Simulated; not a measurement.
# Y2CN2O2: a relaxation, part 2 of 3

The task: find the equilibrium cell of Y2CN2O2.

DFT PBEsol, scalar-relativistic, plane waves, PAW. Earlier steps stand in the parts before.

## Step 3: Coarse relaxation

File input.yaml:

```yaml
crystal:
  lattice:
    - [3.6989890966, 0.0, 0.0]
    - [-1.8494945483, 3.203418526, 0.0]
    - [0.0, 0.0, 8.16885521]
  atoms:
    - { symbol: "Y", position: [0.33333333, 0.66666667, 0.67751968] }
    - { symbol: "Y", position: [0.66666667, 0.33333333, 0.32248032] }
    - { symbol: C, position: [0.0, 0.0, 0.0] }
    - { symbol: "N", position: [0.0, 0.0, 0.15014994] }
    - { symbol: "N", position: [0.0, 0.0, 0.84985006] }
    - { symbol: O, position: [0.33333333, 0.66666667, 0.39665933] }
    - { symbol: O, position: [0.66666667, 0.33333333, 0.60334067] }
basis:
  ecutwfc: 420
kpoints:
  mp_grid: { grid: [6, 6, 4] }
hamiltonian:
  xc: pbesol
scf:
  occupations: { method: gaussian, width: 0.1 }
output:
  forces: true
  stress: true
  eigenvalues: true
relax:
  adjacent_minimum: "off"
  f_tol: 0.05
  max_steps: 80
  cell: { stress_tol: 0.5 }
```

The run is started by

```console
dft run input.yaml --threads 4 --pin off --max-ram 9216MiB --backend cpu --events-out ev --progress --plain --runs-dir out
```

The program printed:

```text
Warning: RAYON_NUM_THREADS=4 ignored (pool sized by the plan → 4); use --threads N
Engine: dft, x86_64-unknown-linux-gnu
Pseudopotentials: kind: paw
Pseudopotential: Y, paw, valence charge 11, recommended cutoff 420 eV (normal), Y.paw
Pseudopotential: C, paw, valence charge 4, recommended cutoff 420 eV (normal), C.paw
Pseudopotential: N, paw, valence charge 5, recommended cutoff 420 eV (normal), N.paw
Pseudopotential: O, paw, valence charge 6, recommended cutoff 420 eV (normal), O.paw
Functional definition: PBEsol
  exchange = pbesol_x
  correlation = pbesol_c
Crystal: 7 atoms, lattice volume = 96.796 Å³
Basis set: ecut = 420 eV, 1911 PW (Γ), exchange–correlation on 50×50×120 points (8 copies of the dense FFT grid, shifted against one another)
Bands: 31, of which v1, the nominal top of the filled ones, is band 24 counted from 1 (23 counted from 0)
Symmetry: 12 space group operations
Space group: P-3m1 (ITA 164), of the structure as read, at distance tolerance 4.6e-5 Å
k-points: 24 of 144
Non-local potential: Y, projectors of the file, l = 0: 3, l = 1: 2, l = 2: 2, l = 3: 1
Non-local potential: C, projectors of the file, l = 0: 2, l = 1: 2, l = 2: 1
Non-local potential: N, projectors of the file, l = 0: 2, l = 1: 2, l = 2: 1
Non-local potential: O, projectors of the file, l = 0: 2, l = 1: 2, l = 2: 1
PAW form: soft (Blöchl's): semilocal exchange-correlation on the pseudo side does not see the compensation charge
PAW frozen core: Y, regenerated for the run's functional, and the local potential with it (the file was generated under x = pbe(κ = 0.804, μ = 0.2195149727645171), c = pbe(β = 0.06672455060314922))
PAW frozen core: C, regenerated for the run's functional, and the local potential with it (the file was generated under x = pbe(κ = 0.804, μ = 0.2195149727645171), c = pbe(β = 0.06672455060314922))
PAW frozen core: N, regenerated for the run's functional, and the local potential with it (the file was generated under x = pbe(κ = 0.804, μ = 0.2195149727645171), c = pbe(β = 0.06672455060314922))
PAW frozen core: O, regenerated for the run's functional, and the local potential with it (the file was generated under x = pbe(κ = 0.804, μ = 0.2195149727645171), c = pbe(β = 0.06672455060314922))
PAW one-centre angular grid: Y, 590 points (default); XC on 64 Gauss nodes
PAW one-centre angular grid: C, 110 points (default); XC on 64 Gauss nodes
PAW one-centre angular grid: N, 110 points (default); XC on 64 Gauss nodes
PAW one-centre angular grid: O, 110 points (default); XC on 64 Gauss nodes
Initial density: superposition of atomic densities (neutral atoms: chi_scale 0, normalization atom), corrected by the library's trained network
Initial wavefunctions: pseudopotential atomic-orbital guess
Functional: x = pbesol(κ = 0.804, μ = 0.12345679012345678), c = pbesol(β = 0.046)
SCF iter   1: F=—  HF=-9726.098628 eV  |F-HF|=—  |Δ(HF+E_count)|=         —  Δρ=1.20e-2  dr2=1.46e-1  ethr=1.77e-3  ⟨swp⟩=5.2  Hψ=3055  notcnv=0
preconditioner: auto → Resta (q_TF=auto, 2.427 Å⁻¹)  ε∞=3.5  [insulator: Δε(μ)=3.789 eV  Ē_g=15.737 eV  σ=0.100 eV  W_gap=1.00  n_scr=24 (ndim 8)  ℏωp=25.0 eV  f_vac=0.067  D(μ)=0.00/eV (n_scr^D=0)  ε∞_Penn≈3.5]
SCF iter   2: F=—  HF=-9726.061983 eV  |F-HF|=—  |Δ(HF+E_count)|=   3.66e-2  Δρ=3.22e-3  dr2=1.48e-2  ethr=3.04e-4  ⟨swp⟩=2.0  Hψ=1320  notcnv=0  defer=42
SCF iter   3: F=—  HF=-9726.059776 eV  |F-HF|=—  |Δ(HF+E_count)|=   2.21e-3  Δρ=1.35e-3  dr2=2.26e-3  ethr=3.08e-5  ⟨swp⟩=2.0  Hψ=948  notcnv=0  defer=42
SCF iter   4: F=—  HF=-9726.059579 eV  |F-HF|=—  |Δ(HF+E_count)|=   1.97e-4  Δρ=5.09e-4  dr2=3.90e-4  ethr=4.71e-6  ⟨swp⟩=2.2  Hψ=932  notcnv=0  defer=42
SCF iter   5: F=—  HF=-9726.059578 eV  |F-HF|=—  |Δ(HF+E_count)|=   1.12e-6  Δρ=1.76e-4  dr2=3.54e-5  ethr=8.13e-7  ⟨swp⟩=2.0  Hψ=975  notcnv=0  defer=42
SCF iter   6: F=—  HF=-9726.059548 eV  |F-HF|=—  |Δ(HF+E_count)|=   2.95e-5  Δρ=6.23e-5  dr2=3.64e-6  ethr=7.38e-8  ⟨swp⟩=2.0  Hψ=1117  notcnv=0  defer=52
SCF iter   7: F=—  HF=-9726.059551 eV  |F-HF|=—  |Δ(HF+E_count)|=   2.33e-6  Δρ=1.57e-5  dr2=2.69e-7  ethr=7.58e-9  ⟨swp⟩=2.1  Hψ=1080  notcnv=0  defer=52
SCF iter   8: F=-9726.059551 eV  HF=-9726.059551 eV  |F-HF|=1.82e-8  |Δ(HF+E_count)|=   1.48e-7  Δρ=3.61e-6  dr2=1.23e-8  ethr=2.08e-10  ⟨swp⟩=9.6  Hψ=3274  notcnv=0
SCF 1 converged in 8 iterations: F = -9726.059551 eV  dr2 = 1.23e-8
relax step   1: F+E_penalty+E_count = -9726.05955098 eV  Δ(F+E_penalty+E_count) = +0.000e0 eV  max|allowed force component| = 6.339e-1 eV/Å  Δτ_max = 0.0000 Å  P = -0.986 GPa  Ω = 96.796 Å³  (8 SCF iters, dr2 threshold 1.00e-7 eV, accepted)
Crystal: 7 atoms, lattice volume = 94.750 Å³
Basis set: ecut = 420 eV, 1815 PW (Γ), exchange–correlation on 50×50×120 points (8 copies of the dense FFT grid, shifted against one another)
Initial density: handed on by an earlier stage of this run
Initial wavefunctions: those handed on with the density
iter 1 solved again at ethr=4.18e-5 eV; its pass at ethr=3.10e-3 eV (dr2=2.01e-2 eV) is discarded
SCF iter   1: F=—  HF=-9726.077237 eV  |F-HF|=—  |Δ(HF+E_count)|=         —  Δρ=3.16e-3  dr2=2.03e-2  ethr=4.18e-5  ⟨swp⟩=1.1  Hψ=3762  notcnv=0
preconditioner: auto → Resta (q_TF=auto, 2.436 Å⁻¹)  ε∞=3.5  [insulator: Δε(μ)=3.934 eV  Ē_g=15.850 eV  σ=0.100 eV  W_gap=1.00  n_scr=24 (ndim 8)  ℏωp=25.3 eV  f_vac=0.055  D(μ)=0.00/eV (n_scr^D=0)  ε∞_Penn≈3.5]
SCF iter   2: F=—  HF=-9726.072769 eV  |F-HF|=—  |Δ(HF+E_count)|=   4.47e-3  Δρ=1.25e-3  dr2=2.34e-3  ethr=4.18e-5  ⟨swp⟩=2.0  Hψ=1039  notcnv=0
SCF iter   3: F=—  HF=-9726.072276 eV  |F-HF|=—  |Δ(HF+E_count)|=   4.93e-4  Δρ=6.15e-4  dr2=7.30e-4  ethr=4.88e-6  ⟨swp⟩=2.0  Hψ=1059  notcnv=0
SCF iter   4: F=—  HF=-9726.072161 eV  |F-HF|=—  |Δ(HF+E_count)|=   1.15e-4  Δρ=2.88e-4  dr2=1.07e-4  ethr=1.52e-6  ⟨swp⟩=2.0  Hψ=1027  notcnv=0
SCF iter   5: F=—  HF=-9726.072143 eV  |F-HF|=—  |Δ(HF+E_count)|=   1.75e-5  Δρ=1.33e-4  dr2=1.60e-5  ethr=2.23e-7  ⟨swp⟩=2.0  Hψ=1128  notcnv=0
SCF iter   6: F=—  HF=-9726.072148 eV  |F-HF|=—  |Δ(HF+E_count)|=   4.65e-6  Δρ=4.94e-5  dr2=1.94e-6  ethr=3.33e-8  ⟨swp⟩=2.0  Hψ=1128  notcnv=0
SCF iter   7: F=-9726.072152 eV  HF=-9726.072151 eV  |F-HF|=2.26e-7  |Δ(HF+E_count)|=   3.51e-6  Δρ=8.74e-6  dr2=7.00e-8  ethr=1.46e-9  ⟨swp⟩=7.2  Hψ=3280  notcnv=0
SCF 2 converged in 7 iterations: F = -9726.072152 eV  dr2 = 7.00e-8
relax step   2: F+E_penalty+E_count = -9726.07215158 eV  Δ(F+E_penalty+E_count) = -1.260e-2 eV  max|allowed force component| = 1.097e-1 eV/Å  Δτ_max = 0.0180 Å  P = +1.237 GPa  Ω = 94.750 Å³  energy of the carried Pulay correction = +6.679e-3 eV  (7 SCF iters, dr2 threshold 7.00e-7 eV, accepted)
Crystal: 7 atoms, lattice volume = 95.638 Å³
Basis set: ecut = 420 eV, 1851 PW (Γ), exchange–correlation on 50×50×120 points (8 copies of the dense FFT grid, shifted against one another)
iter 1 solved again at ethr=8.97e-6 eV; its pass at ethr=3.10e-3 eV (dr2=4.31e-3 eV) is discarded
SCF iter   1: F=—  HF=-9726.075388 eV  |F-HF|=—  |Δ(HF+E_count)|=         —  Δρ=1.57e-3  dr2=4.10e-3  ethr=8.97e-6  ⟨swp⟩=2.0  Hψ=3766  notcnv=0
preconditioner: auto → Resta (q_TF=auto, 2.432 Å⁻¹)  ε∞=3.5  [insulator: Δε(μ)=3.919 eV  Ē_g=15.818 eV  σ=0.100 eV  W_gap=1.00  n_scr=24 (ndim 8)  ℏωp=25.2 eV  f_vac=0.064  D(μ)=0.00/eV (n_scr^D=0)  ε∞_Penn≈3.5]
SCF iter   2: F=—  HF=-9726.074454 eV  |F-HF|=—  |Δ(HF+E_count)|=   9.34e-4  Δρ=7.35e-4  dr2=7.63e-4  ethr=8.54e-6  ⟨swp⟩=2.0  Hψ=1081  notcnv=0
SCF iter   3: F=—  HF=-9726.074284 eV  |F-HF|=—  |Δ(HF+E_count)|=   1.70e-4  Δρ=3.21e-4  dr2=2.22e-4  ethr=1.59e-6  ⟨swp⟩=2.0  Hψ=1026  notcnv=0
SCF iter   4: F=—  HF=-9726.074215 eV  |F-HF|=—  |Δ(HF+E_count)|=   6.94e-5  Δρ=1.12e-4  dr2=1.38e-5  ethr=4.62e-7  ⟨swp⟩=2.0  Hψ=1128  notcnv=0
SCF iter   5: F=—  HF=-9726.074225 eV  |F-HF|=—  |Δ(HF+E_count)|=   9.80e-6  Δρ=6.64e-5  dr2=3.89e-6  ethr=2.88e-8  ⟨swp⟩=2.0  Hψ=1082  notcnv=0
SCF iter   6: F=—  HF=-9726.074226 eV  |F-HF|=—  |Δ(HF+E_count)|=   1.46e-6  Δρ=3.04e-5  dr2=8.01e-7  ethr=8.11e-9  ⟨swp⟩=2.0  Hψ=1096  notcnv=0
SCF iter   7: F=-9726.074227 eV  HF=-9726.074227 eV  |F-HF|=9.90e-8  |Δ(HF+E_count)|=   4.27e-7  Δρ=5.87e-6  dr2=3.00e-8  ethr=1.46e-9  ⟨swp⟩=5.9  Hψ=2869  notcnv=0
SCF 3 converged in 7 iterations: F = -9726.074227 eV  dr2 = 3.00e-8
relax step   3: F+E_penalty+E_count = -9726.07422663 eV  Δ(F+E_penalty+E_count) = -2.075e-3 eV  max|allowed force component| = 3.073e-2 eV/Å  Δτ_max = 0.0083 Å  P = +0.087 GPa  Ω = 95.638 Å³  energy of the carried Pulay correction = +3.763e-3 eV  (7 SCF iters, dr2 threshold 7.00e-7 eV, accepted)
Initial wavefunctions: pseudopotential atomic-orbital guess (no wavefunctions were taken with the density)
iter 1 solved again at ethr=1.02e-7 eV; its pass at ethr=3.10e-3 eV (dr2=4.88e-5 eV) is discarded
SCF iter   1: F=—  HF=-9726.070822 eV  |F-HF|=—  |Δ(HF+E_count)|=         —  Δρ=7.87e-5  dr2=8.67e-7  ethr=1.02e-7  ⟨swp⟩=3.4  Hψ=5203  notcnv=0
preconditioner: auto → Resta (q_TF=auto, 2.432 Å⁻¹)  ε∞=3.5  [insulator: Δε(μ)=3.930 eV  Ē_g=15.823 eV  σ=0.100 eV  W_gap=1.00  n_scr=24 (ndim 8)  ℏωp=25.2 eV  f_vac=0.061  D(μ)=0.00/eV (n_scr^D=0)  ε∞_Penn≈3.5]
SCF iter   2: F=—  HF=-9726.070787 eV  |F-HF|=—  |Δ(HF+E_count)|=   3.47e-5  Δρ=3.86e-5  dr2=2.51e-7  ethr=1.81e-9  ⟨swp⟩=2.0  Hψ=1228  notcnv=0
SCF iter   3: F=—  HF=-9726.070788 eV  |F-HF|=—  |Δ(HF+E_count)|=   4.39e-7  Δρ=1.40e-5  dr2=5.61e-8  ethr=5.23e-10  ⟨swp⟩=2.0  Hψ=1001  notcnv=0
SCF iter   4: F=-9726.070788 eV  HF=-9726.070788 eV  |F-HF|=2.96e-9  |Δ(HF+E_count)|=   4.14e-8  Δρ=1.77e-6  dr2=2.10e-9  ethr=1.46e-11  ⟨swp⟩=4.0  Hψ=3190  notcnv=0
SCF 4 converged in 4 iterations: F = -9726.070788 eV  dr2 = 2.10e-9
relax step   4: F+E_penalty+E_count = -9726.07078774 eV  Δ(F+E_penalty+E_count) = +3.439e-3 eV  max|allowed force component| = 3.070e-2 eV/Å  Δτ_max = 0.0000 Å  P = +0.022 GPa  Ω = 95.638 Å³  stress off target by 1.57e-1 GPa  SCF on the basis re-selected at this cell (its energy is not comparable with the rows above)  (4 SCF iters)
basis re-selected at this cell: Δ(F+E_penalty+E_count) = +3.439e-3 eV, ΔP = -0.064 GPa vs the last step (what re-selecting the basis moved, of the pressure what is left beyond the Pulay correction that the steps carried, after the strain that the cell walked since its last selection, with what the two solves' SCF thresholds leave and, on support functions, any second-order correction that the steps lacked; it is no measure of the basis error at this ecutwfc). This SCF's stress stands 1.57e-1 GPa from its target on what of the cell is left free (relax.cell.stress_tol is 5.00e-1 GPa) and its largest allowed force component is 3.07e-2 eV/Å (relax.f_tol is 5.00e-2 eV/Å): within both
SCF converged after 4 iterations
Free energy (F): -9726.070788 eV
Harris-Foulkes:  -9726.070788 eV  (|F-HF|=2.96e-9)
Internal energy: -9726.070788 eV  (E = F + TS)
E sigma→0 (E₀):  -9726.070788 eV
Fermi energy:    9.341923 eV
--- Per-component energies (eV) ---
  E_band       = -240.841962
  E_kinetic    = 1314.953923
  E_local      = -2863.085956  (includes V_loc(G=0)·N_el)
  E_nonlocal   = 319.700328
  E_hartree    = 1005.855270
  E_xc         = -658.148485
  E_vxc        = -797.485597  (∫ρ·V_xc dr)
  E_paw        = -6192.651598  (= ΣΔE_a)
  E_vpaw       = -226.640123  (= ΣTr[D̂ρ^β])
  E_aug_tail   = 0.005074  (compensation charges beyond the density's cutoff)
  E_ewald      = -2653.144764
  E_core_change = 0.445420  (= ΣΔE_core)
  E_smearing   = -0.000000  (= −TS)
  E_closure    = -0.000000  (closes the sum)
  Σ components = -9726.070788   (vs F -9726.070788, Δ=0.00e0)
--- Forces (eV/Å), atoms counted from 1 ---
  atom   1  Y     -0.00000000    -0.00000000     0.03070108
  atom   2  Y      0.00000000     0.00000000    -0.03070108
  atom   3  C      0.00000000     0.00000000     0.00000000
  atom   4  N      0.00000000    -0.00000000     0.02241060
  atom   5  N      0.00000000     0.00000000    -0.02241060
  atom   6  O      0.00000000    -0.00000000     0.01597521
  atom   7  O      0.00000000     0.00000000    -0.01597521
  max |Σ_I F_I| component: 1.85e-17 eV/Å
--- Stress (GPa, compression-positive) ---
        0.112276      -0.000000      -0.000000
       -0.000000       0.112276       0.000000
       -0.000000       0.000000      -0.157239
  P = ⅓ Tr σ = 0.0224 GPa (0.224 kbar)
--- Band table (eV; the first three rows and the last of 24) ---
  k-point 0: bands = ["-32.5811", "-32.5271", "-13.4479", "-12.5949", "-12.5287", "-12.5287", "-12.4537", "-12.4537", "-10.0411", "-8.6959", "-8.3694", "-7.8991", "1.7957", "2.7739", "3.4308", "3.4308", "4.1983", "4.1983", "4.5342", "5.1606", "5.1606", "6.6734", "7.3759", "7.3759", "11.3062", "12.6100", "12.9388", "12.9388", "13.3358", "13.3358", "13.3882"]
  k-point 1: bands = ["-32.5811", "-32.5271", "-13.4394", "-12.6140", "-12.5287", "-12.5287", "-12.4537", "-12.4537", "-9.9804", "-8.7014", "-8.5342", "-7.7751", "1.7682", "2.7752", "3.3668", "3.3668", "4.3767", "4.3767", "4.5942", "5.0408", "5.0408", "6.6065", "7.3632", "7.3632", "11.4008", "12.6657", "12.9252", "12.9252", "13.4947", "13.4947", "13.5372"]
  k-point 2: bands = ["-32.5810", "-32.5271", "-13.4307", "-12.6333", "-12.5288", "-12.5288", "-12.4536", "-12.4536", "-9.9126", "-8.7297", "-8.6456", "-7.6888", "1.7415", "2.7766", "3.3156", "3.3156", "4.6562", "4.6993", "4.6993", "4.7639", "4.7639", "6.5381", "7.3506", "7.3506", "11.4949", "12.7016", "12.9364", "12.9364", "13.6289", "13.6289", "13.7482"]
  k-point 23: bands = ["-32.4994", "-32.4994", "-13.5865", "-13.5865", "-12.9436", "-12.8240", "-12.6175", "-12.6175", "-9.7662", "-7.8718", "-7.6844", "-7.6844", "1.9990", "2.6290", "2.6290", "3.0738", "4.4462", "4.9342", "4.9342", "5.5519", "5.5519", "6.5752", "6.6313", "6.6313", "11.5869", "12.9919", "13.0568", "13.0568", "14.6409", "14.6409", "14.7886"]
--- Relaxed structure (3 steps of the walk, 3 accepted, 1 SCFs on fresh bases) ---
  F+E_penalty+E_count = -9726.07078774 eV   max|allowed force component| = 3.070e-2 eV/Å   (the final SCF, on the basis selected at the relaxed cell)
  cell:  # Å, volume = 95.6384 Å³
    - [3.684038160295323, -1.6550061663823662e-33, -3.777568928720914e-18]
    - [-1.8420190801476615, 3.1904706353270376, 1.888784464360457e-18]
    - [-8.342391074569671e-18, -1.8274595290390878e-33, 8.136798372834209]
  atoms:
    - { symbol: Y, position: [0.3333333333333333, 0.6666666666666666, 0.6768775494429101] }
    - { symbol: Y, position: [0.6666666666666666, 0.3333333333333333, 0.32312245055709] }
    - { symbol: C, position: [7.356573997573455e-35, 1.1737925932988432e-34, -1.2134754897939153e-19] }
    - { symbol: N, position: [3.7712629406630846e-19, -2.918735485044318e-33, 0.15148201619740312] }
    - { symbol: N, position: [-3.7712629406630826e-19, 2.6124042472809613e-33, 0.8485179838025969] }
    - { symbol: O, position: [0.3333333333333333, 0.6666666666666666, 0.39698164702860955] }
    - { symbol: O, position: [0.6666666666666666, 0.3333333333333333, 0.6030183529713906] }
```

Wall time 4.2 s (4 threads of Intel Xeon 6975P-C (Granite Rapids), shared host); peak memory 0.52 GiB.

Step by step:

| step | energy from step 1 (eV/cell) | largest force component (eV/Å) | pressure (GPa) | volume (Å³) |
| --- | --- | --- | --- | --- |
| 1 | 0.0000 | 0.6339 | -0.99 | 96.80 |
| 2 | -0.0126 | 0.1097 | 1.24 | 94.75 |
| 3 | -0.0147 | 0.0307 | 0.09 | 95.64 |
| 4 | -0.0112 | 0.0307 | 0.02 | 95.64 |

Step 1 is the start. Step 4 repeats the geometry before it on a plane-wave basis chosen anew for that cell, so its energy need not be comparable with the rows above.

|  | before | after | change |
| --- | --- | --- | --- |
| a (Å) | 3.699 | 3.684 | -0.4 % |
| b (Å) | 3.699 | 3.684 | -0.4 % |
| c (Å) | 8.169 | 8.137 | -0.4 % |
| volume (Å³/atom) | 13.83 | 13.66 | -1.2 % |
| shortest distance (Å) | 1.227 | 1.233 | +0.5 % |
| space group (0.01 Å) | P-3m1 | P-3m1 | same |

Forces and stress were held to the start's 12 operations: a distortion of lower symmetry was not tested.

[end of part 2 of 3]
